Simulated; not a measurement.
# NbP2: a trial structure relaxed, part 2 of 3

Aim: relax NbP2 from this start, structure listed in a database for this formula (C2/m, No. 12), and see where it ends.

DFT PBE, scalar-relativistic, plane waves, PAW. Earlier steps stand in the parts before.

## (3) Relaxing cell and atoms

input.yaml reads:

```yaml
crystal:
  lattice:
    - [4.4440017392, -1.6518649596, 0.0]
    - [4.4440017392, 1.6518649596, 0.0]
    - [-3.6822424675, 0.0, 6.6228937678]
  atoms:
    - { symbol: Nb, position: [0.84014981, 0.84014981, 0.79883344] }
    - { symbol: Nb, position: [0.15985019, 0.15985019, 0.20116656] }
    - { symbol: P, position: [0.59729157, 0.59729157, 0.90151873] }
    - { symbol: P, position: [0.40270843, 0.40270843, 0.09848127] }
    - { symbol: P, position: [0.13267672, 0.13267672, 0.52639047] }
    - { symbol: P, position: [0.86732328, 0.86732328, 0.47360953] }
basis:
  ecutwfc: 420
kpoints:
  mp_grid: { grid: [12, 12, 6] }
hamiltonian:
  xc: pbe
scf:
  occupations: { method: gaussian, width: 0.1 }
output:
  forces: true
  stress: true
  eigenvalues: true
relax:
  adjacent_minimum: "off"
  f_tol: 0.01
  max_steps: 80
  cell: { stress_tol: 0.05 }
```

Command:

```
> dft run input.yaml --threads 1 --pin off --max-ram 2560MiB --backend cpu --events-out ev --progress --plain --runs-dir out
```

The program printed:

```text
Warning: RAYON_NUM_THREADS=1 ignored (pool sized by the plan → 1); use --threads N
Engine: dft, x86_64-unknown-linux-gnu
Pseudopotentials: kind: paw
Pseudopotential: Nb, paw, valence charge 13, recommended cutoff 420 eV (normal), Nb.paw
Pseudopotential: P, paw, valence charge 5, recommended cutoff 420 eV (normal), P.paw
Functional definition: PBE
  parameter kappa = 0.804
  parameter beta = 0.06672455060314922
  exchange = pbe_x(kappa = kappa, mu = beta*pi^2/3)
  correlation = pbe_c(beta = beta)
Crystal: 6 atoms, lattice volume = 97.236 Å³
Basis set: ecut = 420 eV, 1899 PW (Γ), exchange–correlation on 64×64×108 points (8 copies of the dense FFT grid, shifted against one another)
Bands: 29, of which v1, the nominal top of the filled ones, is band 23 counted from 1 (22 counted from 0)
Symmetry: 4 space group operations
Space group: C2/m (ITA 12), of the structure as read, at distance tolerance 4.6e-5 Å
k-points: 242 of 864
Non-local potential: Nb, projectors of the file, l = 0: 3, l = 1: 2, l = 2: 2, l = 3: 1
Non-local potential: P, projectors of the file, l = 0: 2, l = 1: 2, l = 2: 2
PAW form: soft (Blöchl's): semilocal exchange-correlation on the pseudo side does not see the compensation charge
PAW one-centre angular grid: Nb, 590 points (default); XC on 64 Gauss nodes
PAW one-centre angular grid: P, 110 points (default); XC on 64 Gauss nodes
Initial density: superposition of atomic densities (neutral atoms: chi_scale 0, normalization atom), corrected by the library's trained network
Initial wavefunctions: pseudopotential atomic-orbital guess
Functional: x = pbe(κ = 0.804, μ = 0.2195149727645171), c = pbe(β = 0.06672455060314922)
SCF iter   1: F=—  HF=-12131.629908 eV  |F-HF|=—  |Δ(HF+E_count)|=         —  Δρ=5.58e-3  dr2=2.34e-2  ethr=1.77e-3  ⟨swp⟩=6.0  Hψ=34421  notcnv=0
preconditioner: auto → Kerker (q_TF=auto, 2.408 Å⁻¹)  [metal: Δε(μ)=0.021 eV  Ē_g=7.121 eV  σ=0.100 eV  W_gap=0.11  n_scr=20 (ndim 8)  ℏωp=20.6 eV  f_vac=0.000  D(μ)=0.28/eV (n_scr^D=0)]
SCF iter   2: F=—  HF=-12131.633119 eV  |F-HF|=—  |Δ(HF+E_count)|=   3.21e-3  Δρ=3.22e-3  dr2=8.96e-3  ethr=5.08e-5  ⟨swp⟩=1.0  Hψ=8955  notcnv=0
SCF iter   3: F=—  HF=-12131.634495 eV  |F-HF|=—  |Δ(HF+E_count)|=   1.38e-3  Δρ=3.03e-4  dr2=2.29e-4  ethr=1.95e-5  ⟨swp⟩=2.1  Hψ=8934  notcnv=0
SCF iter   4: F=—  HF=-12131.634475 eV  |F-HF|=—  |Δ(HF+E_count)|=   2.05e-5  Δρ=1.13e-4  dr2=2.39e-5  ethr=4.98e-7  ⟨swp⟩=2.3  Hψ=9361  notcnv=0
SCF iter   5: F=—  HF=-12131.634471 eV  |F-HF|=—  |Δ(HF+E_count)|=   3.78e-6  Δρ=2.55e-5  dr2=7.49e-7  ethr=5.20e-8  ⟨swp⟩=2.0  Hψ=9007  notcnv=0
SCF iter   6: F=-12131.634471 eV  HF=-12131.634471 eV  |F-HF|=1.37e-8  |Δ(HF+E_count)|=   8.46e-8  Δρ=6.57e-6  dr2=6.92e-8  ethr=2.17e-10  ⟨swp⟩=9.3  Hψ=32643  notcnv=0
SCF 1 converged in 6 iterations: F = -12131.634471 eV  dr2 = 6.92e-8
relax step   1: F+E_penalty+E_count = -12131.63447092 eV  Δ(F+E_penalty+E_count) = +0.000e0 eV  max|allowed force component| = 2.253e-1 eV/Å  Δτ_max = 0.0000 Å  P = -0.723 GPa  Ω = 97.236 Å³  (6 SCF iters, dr2 threshold 1.00e-7 eV, accepted)
Crystal: 6 atoms, lattice volume = 95.782 Å³
Basis set: ecut = 420 eV, 1881 PW (Γ), exchange–correlation on 64×64×108 points (8 copies of the dense FFT grid, shifted against one another)
Initial density: handed on by an earlier stage of this run
Initial wavefunctions: those handed on with the density
iter 1 solved again at ethr=3.27e-5 eV; its pass at ethr=3.10e-3 eV (dr2=1.50e-2 eV) is discarded
SCF iter   1: F=—  HF=-12131.634371 eV  |F-HF|=—  |Δ(HF+E_count)|=         —  Δρ=2.37e-3  dr2=1.59e-2  ethr=3.27e-5  ⟨swp⟩=1.0  Hψ=38099  notcnv=0
preconditioner: auto → Kerker (q_TF=auto, 2.414 Å⁻¹)  [metal: Δε(μ)=0.020 eV  Ē_g=7.177 eV  σ=0.100 eV  W_gap=0.11  n_scr=20 (ndim 8)  ℏωp=20.8 eV  f_vac=0.000  D(μ)=0.38/eV (n_scr^D=0)]
SCF iter   2: F=—  HF=-12131.632546 eV  |F-HF|=—  |Δ(HF+E_count)|=   1.82e-3  Δρ=1.32e-3  dr2=5.60e-3  ethr=3.27e-5  ⟨swp⟩=1.0  Hψ=7019  notcnv=0
SCF iter   3: F=—  HF=-12131.631482 eV  |F-HF|=—  |Δ(HF+E_count)|=   1.06e-3  Δρ=2.35e-4  dr2=2.04e-4  ethr=1.22e-5  ⟨swp⟩=2.2  Hψ=9141  notcnv=0
SCF iter   4: F=—  HF=-12131.631444 eV  |F-HF|=—  |Δ(HF+E_count)|=   3.85e-5  Δρ=8.32e-5  dr2=9.99e-6  ethr=4.44e-7  ⟨swp⟩=2.1  Hψ=9161  notcnv=0
iter 5 did not close the SCF: its close was put off for the readings that it lacked (scf_convergence_deferred on its scf_iter line)
SCF iter   5: F=-12131.631444 eV  HF=-12131.631444 eV  |F-HF|=2.02e-8  |Δ(HF+E_count)|=   6.24e-8  Δρ=1.51e-5  dr2=3.01e-7  ethr=2.17e-8  ⟨swp⟩=2.1  Hψ=9676  notcnv=0
SCF iter   6: F=-12131.631444 eV  HF=-12131.631444 eV  |F-HF|=5.79e-9  |Δ(HF+E_count)|=   4.72e-8  Δρ=3.81e-6  dr2=2.36e-8  ethr=6.54e-10  ⟨swp⟩=2.9  Hψ=26821  notcnv=0
SCF 2 converged in 6 iterations: F = -12131.631444 eV  dr2 = 2.36e-8
relax step   2: F+E_penalty+E_count = -12131.63144379 eV  Δ(F+E_penalty+E_count) = +3.027e-3 eV  max|allowed force component| = 1.739e-1 eV/Å  Δτ_max = 0.0204 Å  P = +1.050 GPa  Ω = 95.782 Å³  energy of the carried Pulay correction = +2.430e-4 eV  (6 SCF iters, dr2 threshold 6.00e-7 eV, rejected (line search))
Crystal: 6 atoms, lattice volume = 96.579 Å³
Basis set: ecut = 420 eV, 1889 PW (Γ), exchange–correlation on 64×64×108 points (8 copies of the dense FFT grid, shifted against one another)
iter 1 solved again at ethr=7.95e-6 eV; its pass at ethr=3.10e-3 eV (dr2=3.66e-3 eV) is discarded
SCF iter   1: F=—  HF=-12131.641187 eV  |F-HF|=—  |Δ(HF+E_count)|=         —  Δρ=1.22e-3  dr2=3.61e-3  ethr=7.95e-6  ⟨swp⟩=1.7  Hψ=37922  notcnv=0
preconditioner: auto → Kerker (q_TF=auto, 2.411 Å⁻¹)  [metal: Δε(μ)=0.010 eV  Ē_g=7.157 eV  σ=0.100 eV  W_gap=0.06  n_scr=20 (ndim 8)  ℏωp=20.7 eV  f_vac=0.000  D(μ)=0.32/eV (n_scr^D=0)]
SCF iter   2: F=—  HF=-12131.640750 eV  |F-HF|=—  |Δ(HF+E_count)|=   4.37e-4  Δρ=6.94e-4  dr2=1.31e-3  ethr=7.84e-6  ⟨swp⟩=1.0  Hψ=7018  notcnv=0
SCF iter   3: F=—  HF=-12131.640491 eV  |F-HF|=—  |Δ(HF+E_count)|=   2.59e-4  Δρ=1.19e-4  dr2=4.73e-5  ethr=2.84e-6  ⟨swp⟩=2.2  Hψ=9260  notcnv=0
SCF iter   4: F=—  HF=-12131.640479 eV  |F-HF|=—  |Δ(HF+E_count)|=   1.12e-5  Δρ=4.15e-5  dr2=2.38e-6  ethr=1.03e-7  ⟨swp⟩=2.1  Hψ=9134  notcnv=0
SCF iter   5: F=—  HF=-12131.640480 eV  |F-HF|=—  |Δ(HF+E_count)|=   8.43e-7  Δρ=7.65e-6  dr2=7.96e-8  ethr=5.17e-9  ⟨swp⟩=2.0  Hψ=9922  notcnv=0
SCF iter   6: F=—  HF=-12131.640480 eV  |F-HF|=—  |Δ(HF+E_count)|=   1.24e-8  Δρ=1.99e-6  dr2=6.39e-9  ethr=1.73e-10  ⟨swp⟩=2.0  Hψ=10540  notcnv=0
SCF iter   7: F=—  HF=-12131.640480 eV  |F-HF|=—  |Δ(HF+E_count)|=  5.18e-10  Δρ=4.56e-7  dr2=3.13e-10  ethr=1.39e-11  ⟨swp⟩=2.0  Hψ=10632  notcnv=0
SCF iter   8: F=-12131.640480 eV  HF=-12131.640480 eV  |F-HF|=1.82e-12  |Δ(HF+E_count)|=  4.18e-11  Δρ=1.15e-7  dr2=1.72e-11  ethr=1.00e-12  ⟨swp⟩=4.2  Hψ=23314  notcnv=0
SCF 3 converged in 8 iterations: F = -12131.640480 eV  dr2 = 1.72e-11
relax step   3: F+E_penalty+E_count = -12131.64048034 eV  Δ(F+E_penalty+E_count) = -6.009e-3 eV  max|allowed force component| = 1.247e-1 eV/Å  Δτ_max = 0.0097 Å  P = +0.085 GPa  Ω = 96.579 Å³  energy of the carried Pulay correction = +1.094e-4 eV  (8 SCF iters, accepted)
Crystal: 6 atoms, lattice volume = 96.528 Å³
Basis set: ecut = 420 eV, 1891 PW (Γ), exchange–correlation on 64×64×108 points (8 copies of the dense FFT grid, shifted against one another)
iter 1 solved again at ethr=1.91e-6 eV; its pass at ethr=3.10e-3 eV (dr2=8.80e-4 eV) is discarded
SCF iter   1: F=—  HF=-12131.641175 eV  |F-HF|=—  |Δ(HF+E_count)|=         —  Δρ=8.28e-4  dr2=9.19e-4  ethr=1.91e-6  ⟨swp⟩=2.0  Hψ=36126  notcnv=0
preconditioner: auto → Kerker (q_TF=auto, 2.411 Å⁻¹)  [metal: Δε(μ)=0.025 eV  Ē_g=7.157 eV  σ=0.100 eV  W_gap=0.14  n_scr=20 (ndim 8)  ℏωp=20.7 eV  f_vac=0.000  D(μ)=0.32/eV (n_scr^D=0)]
SCF iter   2: F=—  HF=-12131.641056 eV  |F-HF|=—  |Δ(HF+E_count)|=   1.18e-4  Δρ=4.64e-4  dr2=2.87e-4  ethr=1.91e-6  ⟨swp⟩=1.0  Hψ=7019  notcnv=0
SCF iter   3: F=—  HF=-12131.640991 eV  |F-HF|=—  |Δ(HF+E_count)|=   6.51e-5  Δρ=7.15e-5  dr2=1.27e-5  ethr=6.24e-7  ⟨swp⟩=2.6  Hψ=9837  notcnv=0
iter 4 did not close the SCF: its close was put off for the readings that it lacked (scf_convergence_deferred on its scf_iter line)
SCF iter   4: F=-12131.640989 eV  HF=-12131.640989 eV  |F-HF|=3.01e-7  |Δ(HF+E_count)|=   2.15e-6  Δρ=2.03e-5  dr2=5.85e-7  ethr=2.77e-8  ⟨swp⟩=2.2  Hψ=9040  notcnv=0
iter 5 did not close the SCF: its close was put off for the readings that it lacked (scf_convergence_deferred on its scf_iter line)
SCF iter   5: F=-12131.640989 eV  HF=-12131.640989 eV  |F-HF|=1.46e-8  |Δ(HF+E_count)|=   2.07e-8  Δρ=3.97e-6  dr2=3.02e-8  ethr=1.27e-9  ⟨swp⟩=2.3  Hψ=9831  notcnv=0
SCF iter   6: F=-12131.640989 eV  HF=-12131.640989 eV  |F-HF|=2.41e-9  |Δ(HF+E_count)|=   2.63e-9  Δρ=1.17e-6  dr2=3.67e-9  ethr=6.56e-11  ⟨swp⟩=1.8  Hψ=20216  notcnv=0
SCF 4 converged in 6 iterations: F = -12131.640989 eV  dr2 = 3.67e-9
relax step   4: F+E_penalty+E_count = -12131.64098916 eV  Δ(F+E_penalty+E_count) = -5.088e-4 eV  max|allowed force component| = 3.159e-2 eV/Å  Δτ_max = 0.0099 Å  P = +0.174 GPa  Ω = 96.528 Å³  energy of the carried Pulay correction = +1.177e-4 eV  (6 SCF iters, dr2 threshold 6.00e-7 eV, accepted)
Crystal: 6 atoms, lattice volume = 96.668 Å³
Basis set: ecut = 420 eV, 1895 PW (Γ), exchange–correlation on 64×64×108 points (8 copies of the dense FFT grid, shifted against one another)
iter 1 solved again at ethr=1.87e-7 eV; its pass at ethr=3.10e-3 eV (dr2=8.62e-5 eV) is discarded
SCF iter   1: F=—  HF=-12131.641393 eV  |F-HF|=—  |Δ(HF+E_count)|=         —  Δρ=3.58e-4  dr2=1.03e-4  ethr=1.87e-7  ⟨swp⟩=2.7  Hψ=36643  notcnv=0
preconditioner: auto → Kerker (q_TF=auto, 2.411 Å⁻¹)  [metal: Δε(μ)=0.021 eV  Ē_g=7.151 eV  σ=0.100 eV  W_gap=0.12  n_scr=20 (ndim 8)  ℏωp=20.7 eV  f_vac=0.000  D(μ)=0.32/eV (n_scr^D=0)]
SCF iter   2: F=—  HF=-12131.641372 eV  |F-HF|=—  |Δ(HF+E_count)|=   2.10e-5  Δρ=2.06e-4  dr2=3.44e-5  ethr=1.87e-7  ⟨swp⟩=1.0  Hψ=7018  notcnv=0
iter 3 did not close the SCF: its close was put off for the readings that it lacked (scf_convergence_deferred on its scf_iter line)
SCF iter   3: F=-12131.641364 eV  HF=-12131.641364 eV  |F-HF|=1.04e-7  |Δ(HF+E_count)|=   8.55e-6  Δρ=2.27e-5  dr2=5.31e-7  ethr=7.48e-8  ⟨swp⟩=2.8  Hψ=11768  notcnv=0
iter 4 did not close the SCF: its close was put off for the readings that it lacked (scf_convergence_deferred on its scf_iter line)
SCF iter   4: F=-12131.641364 eV  HF=-12131.641364 eV  |F-HF|=6.22e-10  |Δ(HF+E_count)|=   5.86e-9  Δρ=5.79e-6  dr2=2.36e-8  ethr=1.15e-9  ⟨swp⟩=2.7  Hψ=12124  notcnv=0
iter 5 did not close the SCF: its close was put off for the readings that it lacked (scf_convergence_deferred on its scf_iter line)
SCF iter   5: F=-12131.641364 eV  HF=-12131.641364 eV  |F-HF|=1.73e-10  |Δ(HF+E_count)|=   4.16e-9  Δρ=8.56e-7  dr2=8.31e-10  ethr=5.13e-11  ⟨swp⟩=2.0  Hψ=10255  notcnv=0
SCF iter   6: F=-12131.641364 eV  HF=-12131.641364 eV  |F-HF|=0.00e0  |Δ(HF+E_count)|=  3.66e-10  Δρ=2.59e-7  dr2=7.31e-11  ethr=1.81e-12  ⟨swp⟩=1.0  Hψ=17941  notcnv=0
SCF 5 converged in 6 iterations: F = -12131.641364 eV  dr2 = 7.31e-11
relax step   5: F+E_penalty+E_count = -12131.64136365 eV  Δ(F+E_penalty+E_count) = -3.745e-4 eV  max|allowed force component| = 1.391e-2 eV/Å  Δτ_max = 0.0029 Å  P = -0.069 GPa  Ω = 96.668 Å³  energy of the carried Pulay correction = +9.450e-5 eV  (6 SCF iters, dr2 threshold 6.00e-7 eV, accepted)
Crystal: 6 atoms, lattice volume = 96.629 Å³
iter 1 solved again at ethr=2.48e-8 eV; its pass at ethr=3.10e-3 eV (dr2=1.14e-5 eV) is discarded
SCF iter   1: F=—  HF=-12131.641398 eV  |F-HF|=—  |Δ(HF+E_count)|=         —  Δρ=6.76e-5  dr2=1.12e-5  ethr=2.48e-8  ⟨swp⟩=2.0  Hψ=35808  notcnv=0
preconditioner: auto → Kerker (q_TF=auto, 2.411 Å⁻¹)  [metal: Δε(μ)=0.021 eV  Ē_g=7.153 eV  σ=0.100 eV  W_gap=0.12  n_scr=20 (ndim 8)  ℏωp=20.7 eV  f_vac=0.000  D(μ)=0.32/eV (n_scr^D=0)]
SCF iter   2: F=—  HF=-12131.641393 eV  |F-HF|=—  |Δ(HF+E_count)|=   4.65e-6  Δρ=3.85e-5  dr2=3.97e-6  ethr=2.44e-8  ⟨swp⟩=1.0  Hψ=7018  notcnv=0
SCF iter   3: F=—  HF=-12131.641393 eV  |F-HF|=—  |Δ(HF+E_count)|=   7.22e-7  Δρ=6.04e-6  dr2=1.67e-7  ethr=8.62e-9  ⟨swp⟩=2.4  Hψ=9381  notcnv=0
iter 4 did not close the SCF: its close was put off for the readings that it lacked (scf_convergence_deferred on its scf_iter line)
SCF iter   4: F=-12131.641393 eV  HF=-12131.641393 eV  |F-HF|=1.01e-9  |Δ(HF+E_count)|=   3.23e-8  Δρ=2.42e-6  dr2=4.25e-9  ethr=3.64e-10  ⟨swp⟩=2.0  Hψ=8822  notcnv=0
iter 5 did not close the SCF: its close was put off for the readings that it lacked (scf_convergence_deferred on its scf_iter line)
SCF iter   5: F=-12131.641393 eV  HF=-12131.641393 eV  |F-HF|=1.09e-10  |Δ(HF+E_count)|=  4.29e-10  Δρ=3.55e-7  dr2=2.26e-10  ethr=9.24e-12  ⟨swp⟩=2.1  Hψ=9893  notcnv=0
SCF iter   6: F=-12131.641393 eV  HF=-12131.641393 eV  |F-HF|=1.09e-11  |Δ(HF+E_count)|=  1.82e-11  Δρ=9.67e-8  dr2=1.86e-11  ethr=1.00e-12  ⟨swp⟩=1.1  Hψ=18741  notcnv=0
SCF 6 converged in 6 iterations: F = -12131.641393 eV  dr2 = 1.86e-11
relax step   6: F+E_penalty+E_count = -12131.64139261 eV  Δ(F+E_penalty+E_count) = -2.896e-5 eV  max|allowed force component| = 3.687e-3 eV/Å  Δτ_max = 0.0005 Å  P = -0.003 GPa  Ω = 96.629 Å³  energy of the carried Pulay correction = +1.009e-4 eV  (6 SCF iters, dr2 threshold 2.76e-8 eV, accepted)
Initial wavefunctions: pseudopotential atomic-orbital guess (no wavefunctions were taken with the density)
iter 1 solved again at ethr=4.08e-8 eV; its pass at ethr=3.10e-3 eV (dr2=1.88e-5 eV) is discarded
SCF iter   1: F=—  HF=-12131.641300 eV  |F-HF|=—  |Δ(HF+E_count)|=         —  Δρ=1.08e-5  dr2=1.16e-8  ethr=4.08e-8  ⟨swp⟩=3.2  Hψ=53659  notcnv=0
preconditioner: auto → Kerker (q_TF=auto, 2.411 Å⁻¹)  [metal: Δε(μ)=0.020 eV  Ē_g=7.153 eV  σ=0.100 eV  W_gap=0.11  n_scr=20 (ndim 8)  ℏωp=20.7 eV  f_vac=0.000  D(μ)=0.32/eV (n_scr^D=0)]
SCF iter   2: F=—  HF=-12131.641297 eV  |F-HF|=—  |Δ(HF+E_count)|=   3.33e-6  Δρ=5.62e-6  dr2=2.97e-9  ethr=2.52e-11  ⟨swp⟩=2.3  Hψ=12536  notcnv=0
iter 3 did not close the SCF: its close was put off for the readings that it lacked (scf_convergence_deferred on its scf_iter line)
SCF iter   3: F=-12131.641297 eV  HF=-12131.641297 eV  |F-HF|=4.37e-11  |Δ(HF+E_count)|=   3.55e-8  Δρ=3.13e-7  dr2=2.51e-11  ethr=6.47e-12  ⟨swp⟩=2.0  Hψ=12543  notcnv=0
iter 4 did not close the SCF: its close was put off for the readings that it lacked (scf_convergence_deferred on its scf_iter line)
SCF iter   4: F=-12131.641297 eV  HF=-12131.641297 eV  |F-HF|=3.64e-12  |Δ(HF+E_count)|=  4.73e-11  Δρ=7.61e-8  dr2=3.28e-12  ethr=1.00e-12  ⟨swp⟩=1.0  Hψ=7018  notcnv=0
iter 5 did not close the SCF: its close was put off for the readings that it lacked (scf_convergence_deferred on its scf_iter line)
SCF iter   5: F=-12131.641297 eV  HF=-12131.641297 eV  |F-HF|=3.64e-12  |Δ(HF+E_count)|=  1.82e-12  Δρ=1.11e-8  dr2=2.52e-13  ethr=1.00e-12  ⟨swp⟩=1.0  Hψ=7018  notcnv=0
iter 6 did not close the SCF: its close was put off for the readings that it lacked (scf_convergence_deferred on its scf_iter line)
SCF iter   6: F=-12131.641297 eV  HF=-12131.641297 eV  |F-HF|=0.00e0  |Δ(HF+E_count)|=  1.82e-12  Δρ=3.39e-9  dr2=3.66e-14  ethr=1.00e-12  ⟨swp⟩=1.0  Hψ=7018  notcnv=0
SCF iter   7: F=-12131.641297 eV  HF=-12131.641297 eV  |F-HF|=1.82e-12  |Δ(HF+E_count)|=  1.82e-12  Δρ=1.05e-9  dr2=9.68e-16  ethr=1.00e-12  ⟨swp⟩=1.0  Hψ=15005  notcnv=0
SCF 7 converged in 7 iterations: F = -12131.641297 eV  dr2 = 9.68e-16
relax step   7: F+E_penalty+E_count = -12131.64129657 eV  Δ(F+E_penalty+E_count) = +9.604e-5 eV  max|allowed force component| = 3.678e-3 eV/Å  Δτ_max = 0.0000 Å  P = -0.005 GPa  Ω = 96.629 Å³  stress off target by 1.21e-2 GPa  SCF on the basis re-selected at this cell (its energy is not comparable with the rows above)  (7 SCF iters)
basis re-selected at this cell: Δ(F+E_penalty+E_count) = +9.604e-5 eV, ΔP = -0.001 GPa vs the last step (what re-selecting the basis moved, of the pressure what is left beyond the Pulay correction that the steps carried, after the strain that the cell walked since its last selection, with what the two solves' SCF thresholds leave and, on support functions, any second-order correction that the steps lacked; it is no measure of the basis error at this ecutwfc). This SCF's stress stands 1.21e-2 GPa from its target on what of the cell is left free (relax.cell.stress_tol is 5.00e-2 GPa) and its largest allowed force component is 3.68e-3 eV/Å (relax.f_tol is 1.00e-2 eV/Å): within both
SCF converged after 7 iterations
Free energy (F): -12131.641297 eV
Harris-Foulkes:  -12131.641297 eV  (|F-HF|=1.82e-12)
Internal energy: -12131.639688 eV  (E = F + TS)
E sigma→0 (E₀):  -12131.640492 eV
Entropy (-TS):   -0.001609 eV (-0.268 meV/atom)
Fermi energy:    12.850442 eV
--- Per-component energies (eV) ---
  E_band       = -146.269846
  E_kinetic    = 1074.703666
  E_local      = -2139.178835  (includes V_loc(G=0)·N_el)
  E_nonlocal   = 371.007959
  E_hartree    = 732.646057
  E_xc         = -600.821973
  E_vxc        = -674.267645  (∫ρ·V_xc dr)
  E_paw        = -8423.179713  (= ΣΔE_a)
  E_vpaw       = -243.827132  (= ΣTr[D̂ρ^β])
  E_aug_tail   = 0.000027  (compensation charges beyond the density's cutoff)
  E_ewald      = -3146.816875
  E_smearing   = -0.001609  (= −TS)
  E_closure    = 0.000000  (closes the sum)
  Σ components = -12131.641297   (vs F -12131.641297, Δ=0.00e0)
--- Forces (eV/Å), atoms counted from 1 ---
  atom   1  Nb    -0.00136780    -0.00000000    -0.00367832
  atom   2  Nb     0.00136780     0.00000000     0.00367832
  atom   3  P      0.00201055    -0.00000000     0.00108395
  atom   4  P     -0.00201055     0.00000000    -0.00108395
  atom   5  P      0.00191062    -0.00000000     0.00157577
  atom   6  P     -0.00191062     0.00000000    -0.00157577
  max |Σ_I F_I| component: 6.51e-19 eV/Å
--- Stress (GPa, compression-positive) ---
        0.005198      -0.000000       0.002573
       -0.000000      -0.007384      -0.000000
        0.002573      -0.000000      -0.011744
  P = ⅓ Tr σ = -0.0046 GPa (-0.046 kbar)
--- Band table (eV; the first three rows and the last of 242) ---
  k-point 0: bands = ["-41.9546", "-41.9197", "-18.2608", "-18.0941", "-18.0549", "-17.9553", "-17.9188", "-17.8834", "-0.7063", "1.2816", "3.3349", "5.2493", "6.6349", "7.7667", "7.8197", "10.2983", "10.6838", "10.7886", "10.8668", "10.9587", "11.7075", "11.9641", "12.5649", "13.5531", "14.1570", "14.4535", "15.5534", "16.4487", "16.6730"]
  k-point 1: bands = ["-41.9545", "-41.9198", "-18.2564", "-18.0962", "-18.0545", "-17.9558", "-17.9183", "-17.8862", "-0.6251", "1.0794", "3.4503", "5.2490", "6.6896", "7.7825", "7.9659", "10.1919", "10.3560", "10.6155", "11.0384", "11.0554", "11.8730", "11.9137", "12.3719", "13.8373", "14.1112", "14.3444", "15.5925", "16.5118", "16.5484"]
  k-point 2: bands = ["-41.9542", "-41.9201", "-18.2470", "-18.1012", "-18.0538", "-17.9567", "-17.9174", "-17.8920", "-0.4042", "0.6599", "3.6276", "5.2438", "6.9072", "7.7351", "8.3040", "9.5575", "10.4345", "10.5777", "10.9669", "11.0278", "11.7677", "12.1227", "12.3003", "13.3801", "14.5097", "14.8112", "15.6110", "16.1697", "16.2055"]
  k-point 241: bands = ["-41.9540", "-41.9199", "-18.2584", "-18.1221", "-18.0531", "-17.9575", "-17.9182", "-17.8859", "0.8805", "1.3028", "2.1615", "2.8336", "7.2724", "7.2728", "10.4127", "10.7087", "10.9020", "10.9170", "11.0051", "11.7038", "12.0060", "12.1529", "12.9226", "13.3776", "14.2022", "14.3708", "14.9499", "15.9229", "15.9730"]
--- Relaxed structure (6 steps of the walk, 5 accepted, 1 SCFs on fresh bases) ---
  F+E_penalty+E_count = -12131.64129657 eV   max|allowed force component| = 3.678e-3 eV/Å   (the final SCF, on the basis selected at the relaxed cell)
  cell:  # Å, volume = 96.6291 Å³
    - [4.445428582463096, -1.6416811526279937, 0.006257731736626387]
    - [4.445428582463096, 1.6416811526279937, 0.006257731736626387]
    - [-3.6740988366499048, 0.0, 6.615098075748586]
  atoms:
    - { symbol: Nb, position: [0.8404082283294488, 0.8404082283294488, 0.7996347427777114] }
    - { symbol: Nb, position: [0.15959177167055133, 0.15959177167055133, 0.20036525722228907] }
    - { symbol: P, position: [0.5968803102506961, 0.5968803102506961, 0.8997936074181979] }
    - { symbol: P, position: [0.403119689749304, 0.403119689749304, 0.10020639258180246] }
    - { symbol: P, position: [0.13390802935879798, 0.13390802935879798, 0.5259736885444513] }
    - { symbol: P, position: [0.8660919706412022, 0.8660919706412022, 0.4740263114555491] }
```

Run time: 4 min. Hardware: 1 thread of Intel Xeon Platinum 8259CL at 2.50GHz (Skylake/Cascade Lake), shared host; peak memory 0.85 GiB.

The steps of the relaxation:

| step | E - E(step 1) (eV/cell) | largest force component (eV/Å) | pressure (GPa) | volume (Å³) |
| --- | --- | --- | --- | --- |
| 1 | 0.0000 | 0.2253 | -0.72 | 97.24 |
| 2 | 0.0030 | 0.1739 | 1.05 | 95.78 |
| 3 | -0.0060 | 0.1247 | 0.08 | 96.58 |
| 4 | -0.0065 | 0.0316 | 0.17 | 96.53 |
| 5 | -0.0069 | 0.0139 | -0.07 | 96.67 |
| 6 | -0.0069 | 0.0037 | 0.00 | 96.63 |
| 7 | -0.0068 | 0.0037 | 0.00 | 96.63 |

Step 1 is the start. Step 7 repeats the geometry before it on a plane-wave basis chosen anew for that cell, so its energy need not be comparable with the rows above. Step 2 was tried and not accepted.

Lengths and angles in the start's conventional setting:

|  | before | after | change |
| --- | --- | --- | --- |
| a (Å) | 8.888 | 8.891 | 0.0 % |
| b (Å) | 3.304 | 3.283 | -0.6 % |
| c (Å) | 7.578 | 7.567 | -0.1 % |
| β (°) | 119.07 | 118.97 | -0.1 % |
| volume (Å³/atom) | 16.21 | 16.10 | -0.6 % |
| shortest distance (Å) | 2.192 | 2.218 | +1.2 % |
| space group (0.01 Å) | C2/m | C2/m | same |

Forces and stress were held to the start's 4 operations: a distortion of lower symmetry was not tested.

(Continued in part 3 of 3.)
